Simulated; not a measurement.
# WNH (triplet): SPW92, PBE, BLYP, r2SCAN, PBE0, B3LYP over vertical spin and charge gaps and displaced geometries, def2-SVP, part 2 of 3

The steps go on from the part before.

## 17. r2SCAN, charge 1, doublet

in.yaml reads:

```yaml
crystal:
  periodic: [false, false, false]
  atoms:
    - {symbol: W, position_ang: [0.000000, 0.000000, -1.464300]}
    - {symbol: N, position_ang: [0.000000, 0.000000, 0.228100]}
    - {symbol: H, position_ang: [0.000000, 0.000000, 1.236200]}
basis:
  gaussian: {orbitals: def2-SVP}
total_charge: 1
magnetization: {spin_polarized: true, initial_magnetization: 1}
hamiltonian: {xc: {name: r2SCAN}}
output: {forces: true}
```

Started as:

```bash
dft run in.yaml --threads 1 --pin off --events-out ev --progress --plain --max-ram 2393MiB
```

The program printed:

```text
Functional definition: r2SCAN
  name "r2SCAN"
  cite "Furness, Kaplan, Ning, Perdew & Sun, J. Phys. Chem. Lett. 11, 8208 (2020) doi:10.1021/acs.jpclett.0c02405"
  cite "Furness, Kaplan, Ning, Perdew & Sun, J. Phys. Chem. Lett. 11, 9248 (2020) doi:10.1021/acs.jpclett.0c03077"
  parent r2scan
  parameter k0 = 0.174
  parameter k1 = 0.065
  parameter a1 = 4.9479
  exchange = r2scan_x(k0 = k0, k1 = k1, a1 = a1)
  correlation = r2scan_c
537 factors; their error is unknown
mean field evaluation 1: about -3295.3882 eV, gradient 7.4e1 eV
mean field evaluation 2: about -3060.1577 eV, gradient 1.8e2 eV
mean field evaluation 4: about -3311.9962 eV, gradient 4.1e1 eV
mean field evaluation 8: about -3320.5339 eV, gradient 5.8e-1 eV
mean field evaluation 16: about -3320.5246 eV, gradient 4.7e-3 eV
mean field -3320.52462213 eV, -122.0270291310 hartree, gradient 6.0e-5 eV, S^2 1.730880; 1 other end points of the search recorded, 0 dependent functions left out
the calculation of the forces begins
reference -3320.52464272 eV, -122.0270298875 hartree; 11, 10 occupied and 40, 41 virtual orbitals, 537 factors
Total energy: -3320.52464272 eV, -122.0270298875 hartree
Atom 0 at     0.000000     0.000000    -1.464300 Å, force     0.000000     0.000000     0.496791 eV/Å
Atom 1 at     0.000000     0.000000     0.228100 Å, force    -0.000000    -0.000000    -1.398161 eV/Å
Atom 2 at     0.000000     0.000000     1.236200 Å, force     0.000000     0.000000     0.901370 eV/Å
Dipole moment:    -0.000000    -0.000000    -0.128989 e Å
```

It took 5.5 s on 1 thread of Arm Neoverse V1, shared host.

From the report: ⟨S²⟩ of the determinant 1.731 (pure doublet: 0.75). The determinant of r2SCAN (⟨S²⟩ 1.73) is far from a pure spin state, so its energy mixes those of several spin states; that is harmless only where they are near-degenerate.

From charge 0, triplet: +7.200 eV.

## 18. r2SCAN, charge 1, quartet

in.yaml: that of step 17 with these lines changed.

```diff
@@ -9,3 +9,3 @@
 total_charge: 1
-magnetization: {spin_polarized: true, initial_magnetization: 1}
+magnetization: {spin_polarized: true, initial_magnetization: 3}
 hamiltonian: {xc: {name: r2SCAN}}
```

The command is unchanged.

The program printed:

```text
Functional definition: r2SCAN
  name "r2SCAN"
  cite "Furness, Kaplan, Ning, Perdew & Sun, J. Phys. Chem. Lett. 11, 8208 (2020) doi:10.1021/acs.jpclett.0c02405"
  cite "Furness, Kaplan, Ning, Perdew & Sun, J. Phys. Chem. Lett. 11, 9248 (2020) doi:10.1021/acs.jpclett.0c03077"
  parent r2scan
  parameter k0 = 0.174
  parameter k1 = 0.065
  parameter a1 = 4.9479
  exchange = r2scan_x(k0 = k0, k1 = k1, a1 = a1)
  correlation = r2scan_c
537 factors; their error is unknown
mean field evaluation 1: about -3296.7274 eV, gradient 7.5e1 eV
mean field evaluation 2: about -3097.0697 eV, gradient 1.6e2 eV
mean field evaluation 4: about -3318.8486 eV, gradient 2.2e1 eV
mean field evaluation 8: about -3321.2342 eV, gradient 2.5e-1 eV
mean field evaluation 16: about -3321.2069 eV, gradient 1.2e-5 eV
mean field -3321.20688761 eV, -122.0521019247 hartree, gradient 1.2e-5 eV, S^2 3.844801; 0 other end points of the search recorded, 0 dependent functions left out
the calculation of the forces begins
reference -3321.20690777 eV, -122.0521026656 hartree; 12, 9 occupied and 39, 42 virtual orbitals, 537 factors
Total energy: -3321.20690777 eV, -122.0521026656 hartree
Atom 0 at     0.000000     0.000000    -1.464300 Å, force     0.000000     0.000000    -0.171378 eV/Å
Atom 1 at     0.000000     0.000000     0.228100 Å, force    -0.000000    -0.000000    -0.692907 eV/Å
Atom 2 at     0.000000     0.000000     1.236200 Å, force     0.000000     0.000000     0.864285 eV/Å
Dipole moment:    -0.000000    -0.000000    -0.152804 e Å
```

Run time: 4.5 s. Hardware: 1 thread of Arm Neoverse V1, shared host.

From the report: ⟨S²⟩ of the determinant 3.845 (pure quartet: 3.75).

From charge 0, triplet: +6.517 eV.

## 19. r2SCAN, displaced geometry v1

in.yaml reads:

```yaml
crystal:
  periodic: [false, false, false]
  atoms:
    - {symbol: W, position_ang: [-0.015433, -0.009008, -1.442660]}
    - {symbol: N, position_ang: [-0.016266, -0.025151, 0.238587]}
    - {symbol: H, position_ang: [0.031698, 0.034159, 1.204073]}
basis:
  gaussian: {orbitals: def2-SVP}
magnetization: {spin_polarized: true, initial_magnetization: 2}
hamiltonian: {xc: {name: r2SCAN}}
```

Launched as before.

The program printed (excerpt; [...] marks lines left out):

```text
Functional definition: r2SCAN
  name "r2SCAN"
  cite "Furness, Kaplan, Ning, Perdew & Sun, J. Phys. Chem. Lett. 11, 8208 (2020) doi:10.1021/acs.jpclett.0c02405"
  cite "Furness, Kaplan, Ning, Perdew & Sun, J. Phys. Chem. Lett. 11, 9248 (2020) doi:10.1021/acs.jpclett.0c03077"
  parent r2scan
[...]
537 factors; their error is unknown
[...]
mean field -3327.65069385 eV, -122.2889074362 hartree, gradient 3.4e-5 eV, S^2 2.172206; 6 other end points of the search recorded, 0 dependent functions left out
reference -3327.65071131 eV, -122.2889080779 hartree; 12, 10 occupied and 39, 41 virtual orbitals, 537 factors
Total energy: -3327.65071131 eV, -122.2889080779 hartree
```

Run time: 7.5 s. Hardware: 1 thread of Arm Neoverse V1, shared host.

From the report: ⟨S²⟩ of the determinant 2.172 (pure triplet: 2.00).

From charge 0, triplet: +0.074 eV.

## 20. r2SCAN, displaced geometry v2

in.yaml reads:

```yaml
crystal:
  periodic: [false, false, false]
  atoms:
    - {symbol: W, position_ang: [0.084376, 0.005225, -1.469302]}
    - {symbol: N, position_ang: [-0.080498, 0.013599, 0.234691]}
    - {symbol: H, position_ang: [-0.003878, -0.018825, 1.234611]}
basis:
  gaussian: {orbitals: def2-SVP}
magnetization: {spin_polarized: true, initial_magnetization: 2}
hamiltonian: {xc: {name: r2SCAN}}
```

The command is unchanged.

The program printed (excerpt; [...] marks lines left out):

```text
Functional definition: r2SCAN
  name "r2SCAN"
  cite "Furness, Kaplan, Ning, Perdew & Sun, J. Phys. Chem. Lett. 11, 8208 (2020) doi:10.1021/acs.jpclett.0c02405"
  cite "Furness, Kaplan, Ning, Perdew & Sun, J. Phys. Chem. Lett. 11, 9248 (2020) doi:10.1021/acs.jpclett.0c03077"
  parent r2scan
[...]
537 factors; their error is unknown
[...]
mean field -3327.70846670 eV, -122.2910305496 hartree, gradient 3.3e-5 eV, S^2 2.198931; 6 other end points of the search recorded, 0 dependent functions left out
reference -3327.70848435 eV, -122.2910311980 hartree; 12, 10 occupied and 39, 41 virtual orbitals, 537 factors
Total energy: -3327.70848435 eV, -122.2910311980 hartree
```

Wall time 8 s (1 thread of Arm Neoverse V1, shared host).

From the report: ⟨S²⟩ of the determinant 2.199 (pure triplet: 2.00).

From charge 0, triplet: +0.016 eV.

## 21. PBE0, charge 0, triplet

in.yaml reads:

```yaml
crystal:
  periodic: [false, false, false]
  atoms:
    - {symbol: W, position_ang: [0.000000, 0.000000, -1.464300]}
    - {symbol: N, position_ang: [0.000000, 0.000000, 0.228100]}
    - {symbol: H, position_ang: [0.000000, 0.000000, 1.236200]}
basis:
  gaussian: {orbitals: def2-SVP}
magnetization: {spin_polarized: true, initial_magnetization: 2}
hamiltonian: {xc: {name: PBE0}}
output: {orbitals: {seedname: orbitals}}
```

The command is unchanged.

The program printed (excerpt; [...] marks lines left out):

```text
Functional definition: PBE0
  name "PBE0"
  cite "Adamo & Barone, J. Chem. Phys. 110, 6158 (1999) doi:10.1063/1.478522"
  cite "Perdew, Burke & Ernzerhof, Phys. Rev. Lett. 77, 3865 (1996) doi:10.1103/PhysRevLett.77.3865"
  parent pbe
[...]
512 factors; integrals over basis functions are off by at most 9.5e-4 eV
[...]
mean field -3325.65509321 eV, -122.2155704656 hartree, gradient 5.9e-5 eV, S^2 2.102191; 2 other end points of the search recorded, 0 dependent functions left out
reference -3325.65511662 eV, -122.2155713258 hartree; 12, 10 occupied and 39, 41 virtual orbitals, 512 factors
Total energy: -3325.65511662 eV, -122.2155713258 hartree
```

Run time: 2.9 s. Hardware: 1 thread of Arm Neoverse V1, shared host.

From the report: ⟨S²⟩ of the determinant 2.102 (pure triplet: 2.00).

## 22. PBE0, charge 0, singlet

in.yaml: that of step 21 with these lines changed.

```diff
@@ -8,4 +8,4 @@
   gaussian: {orbitals: def2-SVP}
-magnetization: {spin_polarized: true, initial_magnetization: 2}
+magnetization: {spin_polarized: true, initial_magnetization: 0}
 hamiltonian: {xc: {name: PBE0}}
-output: {orbitals: {seedname: orbitals}}
+output: {forces: true, orbitals: {seedname: orbitals}}
```

Same command.

The program printed:

```text
Functional definition: PBE0
  name "PBE0"
  cite "Adamo & Barone, J. Chem. Phys. 110, 6158 (1999) doi:10.1063/1.478522"
  cite "Perdew, Burke & Ernzerhof, Phys. Rev. Lett. 77, 3865 (1996) doi:10.1103/PhysRevLett.77.3865"
  parent pbe
  parameter a = 0.25
  parameter kappa = 0.804
  parameter beta = 0.06672455060314922
  exchange = (1 - a)*pbe_x(kappa = kappa, mu = beta*pi^2/3) + a*exact_x
  correlation = pbe_c(beta = beta)
512 factors; integrals over basis functions are off by at most 9.5e-4 eV
mean field evaluation 1: about -3317.3557 eV, gradient 4.2e1 eV
mean field evaluation 2: about -3247.8413 eV, gradient 1.2e2 eV
mean field evaluation 4: about -3324.3546 eV, gradient 6.8e0 eV
mean field evaluation 8: about -3324.6709 eV, gradient 1.3e-1 eV
mean field evaluation 16: about -3324.6710 eV, gradient 9.3e-6 eV
mean field evaluation 32: about -3325.3305 eV, gradient 2.5e-5 eV
mean field -3325.33050855 eV, -122.2036421991 hartree, gradient 5.2e-5 eV, S^2 1.000827; 9 other end points of the search recorded, 0 dependent functions left out
the calculation of the forces begins
reference -3325.33053139 eV, -122.2036430386 hartree; 11, 11 occupied and 40, 40 virtual orbitals, 512 factors
Total energy: -3325.33053139 eV, -122.2036430386 hartree
Atom 0 at     0.000000     0.000000    -1.464300 Å, force    -0.000000     0.000000     0.369774 eV/Å
Atom 1 at     0.000000     0.000000     0.228100 Å, force     0.000000    -0.000000    -0.668560 eV/Å
Atom 2 at     0.000000     0.000000     1.236200 Å, force    -0.000000     0.000000     0.298785 eV/Å
Dipole moment:    -0.000000     0.000000    -0.041216 e Å
```

Run time: 8.5 s. Hardware: 1 thread of Arm Neoverse V1, shared host.

From the report: ⟨S²⟩ of the determinant 1.001 (pure singlet: 0.00). The determinant of PBE0 (⟨S²⟩ 1.00) is far from a pure spin state, so its energy mixes those of several spin states; that is harmless only where they are near-degenerate.

From charge 0, triplet: +0.325 eV.

## 23. PBE0, charge 0, quintet

in.yaml: that of step 22 with these lines changed.

```diff
@@ -8,4 +8,4 @@
   gaussian: {orbitals: def2-SVP}
-magnetization: {spin_polarized: true, initial_magnetization: 0}
+magnetization: {spin_polarized: true, initial_magnetization: 4}
 hamiltonian: {xc: {name: PBE0}}
-output: {forces: true, orbitals: {seedname: orbitals}}
+output: {orbitals: {seedname: orbitals}}
```

Launched as before.

The program printed (excerpt; [...] marks lines left out):

```text
Functional definition: PBE0
  name "PBE0"
  cite "Adamo & Barone, J. Chem. Phys. 110, 6158 (1999) doi:10.1063/1.478522"
  cite "Perdew, Burke & Ernzerhof, Phys. Rev. Lett. 77, 3865 (1996) doi:10.1103/PhysRevLett.77.3865"
  parent pbe
[...]
512 factors; integrals over basis functions are off by at most 9.5e-4 eV
[...]
mean field -3324.78834778 eV, -122.1837181583 hartree, gradient 1.0e-5 eV, S^2 6.037241; 2 other end points of the search recorded, 0 dependent functions left out
reference -3324.78837656 eV, -122.1837192163 hartree; 13, 9 occupied and 38, 42 virtual orbitals, 512 factors
Total energy: -3324.78837656 eV, -122.1837192163 hartree
```

Wall time 4.7 s (1 thread of Arm Neoverse V1, shared host).

From the report: ⟨S²⟩ of the determinant 6.037 (pure quintet: 6.00).

From charge 0, triplet: +0.867 eV.

Orbitals, density, ELF and potential are computed afterwards from the orbital file.

Frontier orbitals at PBE0/def2-SVP (alpha spin), with the share of their density that lies nearest to each atom:

```csv
orbital,energy (eV),lies on
HOMO,-3.78,W1 72 %; N2 24 %
LUMO,-1.87,W1 77 %; N2 20 %
```

ELF in a plane through or near 3 of the atoms.

Ten even steps from ' ' (0.00) to '@' (0.99):
```
    ..::--==----::..                                    
  ..--==++++==--::....                                  
  ::==++****++==--::..                                  
..--++********==--::........::::..                      
..--++********==--::......::----::..                    
..::==++****++==::::....::==**++--::..                  
  ..::--========----::::::**####++======::              
      ..::::==++**##**----##%%%%####%%%%**--            
          ..++####**%%++==##****%%@@@@@@%%**..          
          ..**%%==  **++==**----@@@@@@@@@@##::          
          ..**%%--  **++==**++--@@@@@@@@@@##::          
          ..++######%%++==##++**%%@@@@@@%%**..          
      ..::::==++**##**----##%%######%%##**--            
  ..::--========------::::**####++====--::              
..::==++****++==::::....::==**++--::..                  
..--++********==--::......::----::..                    
..--++********==--::........::::..                      
  ::==++****++==--::..                                  
  ..--==++++==--::....                                  
    ..::--==----::..                                    
```
The map spans 8.1 Å across and 5.2 Å up, centred on the molecule. Atoms in the plane (x, y in Å): W1 (-1.5, 0.0), N2 (0.2, 0.0), H3 (1.2, 0.0).

On the surface of density 0.002 e/bohr³ the electrostatic potential runs from -0.78 V near N2 to 3.79 V near W1.

The spin density lies nearest to W1 91 %; N2 8 %.

## 24. PBE0, charge 1, doublet

in.yaml: that of step 23 with these lines changed.

```diff
@@ -8,4 +8,5 @@
   gaussian: {orbitals: def2-SVP}
-magnetization: {spin_polarized: true, initial_magnetization: 4}
+total_charge: 1
+magnetization: {spin_polarized: true, initial_magnetization: 1}
 hamiltonian: {xc: {name: PBE0}}
-output: {orbitals: {seedname: orbitals}}
+output: {forces: true, orbitals: {seedname: orbitals}}
```

Same command.

The program printed:

```text
Functional definition: PBE0
  name "PBE0"
  cite "Adamo & Barone, J. Chem. Phys. 110, 6158 (1999) doi:10.1063/1.478522"
  cite "Perdew, Burke & Ernzerhof, Phys. Rev. Lett. 77, 3865 (1996) doi:10.1103/PhysRevLett.77.3865"
  parent pbe
  parameter a = 0.25
  parameter kappa = 0.804
  parameter beta = 0.06672455060314922
  exchange = (1 - a)*pbe_x(kappa = kappa, mu = beta*pi^2/3) + a*exact_x
  correlation = pbe_c(beta = beta)
512 factors; integrals over basis functions are off by at most 9.5e-4 eV
mean field evaluation 1: about -3294.2248 eV, gradient 7.3e1 eV
mean field evaluation 2: about -3053.2706 eV, gradient 1.8e2 eV
mean field evaluation 4: about -3316.1409 eV, gradient 1.6e1 eV
mean field evaluation 8: about -3317.3920 eV, gradient 2.8e-1 eV
mean field evaluation 16: about -3317.4614 eV, gradient 5.8e-3 eV
mean field evaluation 32: about -3317.6166 eV, gradient 1.1e0 eV
mean field -3318.19942989 eV, -121.9415798920 hartree, gradient 1.7e-5 eV, S^2 1.723805; 5 other end points of the search recorded, 0 dependent functions left out
the calculation of the forces begins
reference -3318.19945845 eV, -121.9415809417 hartree; 11, 10 occupied and 40, 41 virtual orbitals, 512 factors
Total energy: -3318.19945845 eV, -121.9415809417 hartree
Atom 0 at     0.000000     0.000000    -1.464300 Å, force     0.000000     0.000000     1.122875 eV/Å
Atom 1 at     0.000000     0.000000     0.228100 Å, force    -0.000000    -0.000000    -1.960283 eV/Å
Atom 2 at     0.000000     0.000000     1.236200 Å, force     0.000000     0.000000     0.837408 eV/Å
Dipole moment:    -0.000000    -0.000000    -0.155571 e Å
```

Wall time 7 s (1 thread of Arm Neoverse V1, shared host).

From the report: ⟨S²⟩ of the determinant 1.724 (pure doublet: 0.75). The determinant of PBE0 (⟨S²⟩ 1.72) is far from a pure spin state, so its energy mixes those of several spin states; that is harmless only where they are near-degenerate.

From charge 0, triplet: +7.456 eV.

## 25. PBE0, charge 1, quartet

in.yaml: that of step 24 with these lines changed.

```diff
@@ -9,3 +9,3 @@
 total_charge: 1
-magnetization: {spin_polarized: true, initial_magnetization: 1}
+magnetization: {spin_polarized: true, initial_magnetization: 3}
 hamiltonian: {xc: {name: PBE0}}
```

Same command.

The program printed:

```text
Functional definition: PBE0
  name "PBE0"
  cite "Adamo & Barone, J. Chem. Phys. 110, 6158 (1999) doi:10.1063/1.478522"
  cite "Perdew, Burke & Ernzerhof, Phys. Rev. Lett. 77, 3865 (1996) doi:10.1103/PhysRevLett.77.3865"
  parent pbe
  parameter a = 0.25
  parameter kappa = 0.804
  parameter beta = 0.06672455060314922
  exchange = (1 - a)*pbe_x(kappa = kappa, mu = beta*pi^2/3) + a*exact_x
  correlation = pbe_c(beta = beta)
512 factors; integrals over basis functions are off by at most 9.5e-4 eV
mean field evaluation 1: about -3297.4890 eV, gradient 7.1e1 eV
mean field evaluation 2: about -3170.1515 eV, gradient 1.5e2 eV
mean field evaluation 4: about -3318.3558 eV, gradient 9.6e0 eV
mean field evaluation 8: about -3318.9212 eV, gradient 5.8e-1 eV
mean field evaluation 16: about -3318.9376 eV, gradient 9.0e-4 eV
mean field -3318.93763005 eV, -121.9687082477 hartree, gradient 5.4e-5 eV, S^2 3.837270; 0 other end points of the search recorded, 0 dependent functions left out
the calculation of the forces begins
reference -3318.93766093 eV, -121.9687093824 hartree; 12, 9 occupied and 39, 42 virtual orbitals, 512 factors
Total energy: -3318.93766093 eV, -121.9687093824 hartree
Atom 0 at     0.000000     0.000000    -1.464300 Å, force    -0.000000     0.000000     0.492297 eV/Å
Atom 1 at     0.000000     0.000000     0.228100 Å, force     0.000000    -0.000000    -1.295073 eV/Å
Atom 2 at     0.000000     0.000000     1.236200 Å, force     0.000000     0.000000     0.802776 eV/Å
Dipole moment:    -0.000000    -0.000000    -0.174446 e Å
```

Wall time 2.6 s (1 thread of Arm Neoverse V1, shared host).

From the report: ⟨S²⟩ of the determinant 3.837 (pure quartet: 3.75).

From charge 0, triplet: +6.717 eV.

Orbitals, density, ELF and potential are computed afterwards from the orbital file.

Frontier orbitals at PBE0/def2-SVP (alpha spin), with the share of their density that lies nearest to each atom:

```csv
orbital,energy (eV),lies on
HOMO-1,-13.09,W1 97 %
HOMO,-13.01,W1 91 %; N2 8 %
LUMO,-8.05,W1 66 %; N2 30 %
```

ELF in a plane through or near 3 of the atoms.

Ten even steps from '0' (0.00) to '9' (1.00):
```
0000000000000000000000000000
0000000111000000000000000000
0000001122110000000000000000
0000011222211111000000000000
0000012232211222100000000000
0000011233212453210000000000
0000001344323675434320000000
0000002577624887778863000000
0000015776744756899985100000
0000037840664633999996100000
0000037830664653999997200000
0000015777744746899985100000
0000002567524877778763000000
0000001344323675434320000000
0000011233212453210000000000
0000012232211222100000000000
0000011222211111000000000000
0000001122110000000000000000
0000000111100000000000000000
0000000000000000000000000000
```
The map spans 8.1 Å across and 5.2 Å up, centred on the molecule. Atoms in the plane (x, y in Å): W1 (-1.5, 0.0), N2 (0.2, 0.0), H3 (1.2, 0.0).

log10 of the density (e/Å³) in the same plane.

Values, 10 rows by 14 columns:
```
-4.0 -3.8 -3.2 -2.8 -2.6 -2.6 -2.8 -3.2 -3.7 -4.0 -4.0 -4.0 -4.0 -4.0
-4.0 -3.2 -2.5 -2.0 -1.7 -1.7 -1.9 -2.2 -2.6 -3.2 -4.0 -4.0 -4.0 -4.0
-3.7 -2.9 -2.1 -1.5 -1.1 -1.1 -1.3 -1.5 -1.8 -2.4 -3.2 -4.0 -4.0 -4.0
-3.5 -2.6 -1.7 -0.8 -0.2 -0.2 -0.6 -0.5 -0.8 -1.3 -2.1 -3.3 -4.0 -4.0
-3.4 -2.4 -1.3  0.0  0.7  0.7  0.1  0.6  0.1 -0.4 -1.4 -2.7 -4.0 -4.0
-3.4 -2.4 -1.3  0.2  0.4  0.7  0.3  1.4  0.4 -0.1 -1.3 -2.5 -4.0 -4.0
-3.5 -2.5 -1.5 -0.4  0.4  0.3 -0.2  0.1 -0.3 -0.8 -1.7 -2.9 -4.0 -4.0
-3.6 -2.7 -1.9 -1.1 -0.7 -0.7 -0.9 -1.0 -1.3 -1.9 -2.6 -3.7 -4.0 -4.0
-3.8 -3.0 -2.2 -1.6 -1.3 -1.3 -1.5 -1.7 -2.1 -2.7 -3.5 -4.0 -4.0 -4.0
-4.0 -3.5 -2.9 -2.4 -2.2 -2.2 -2.4 -2.8 -3.2 -3.8 -4.0 -4.0 -4.0 -4.0
```
The map spans 8.1 Å across and 5.2 Å up, centred on the molecule. Atoms in the plane (x, y in Å): W1 (-1.5, 0.0), N2 (0.2, 0.0), H3 (1.2, 0.0).

On the surface of density 0.002 e/bohr³ the electrostatic potential runs from 4.80 V near N2 to 11.12 V near W1.

The spin density lies nearest to W1 85 %; N2 14 % (beta excess).

(Part 2 of 3 ends here.)
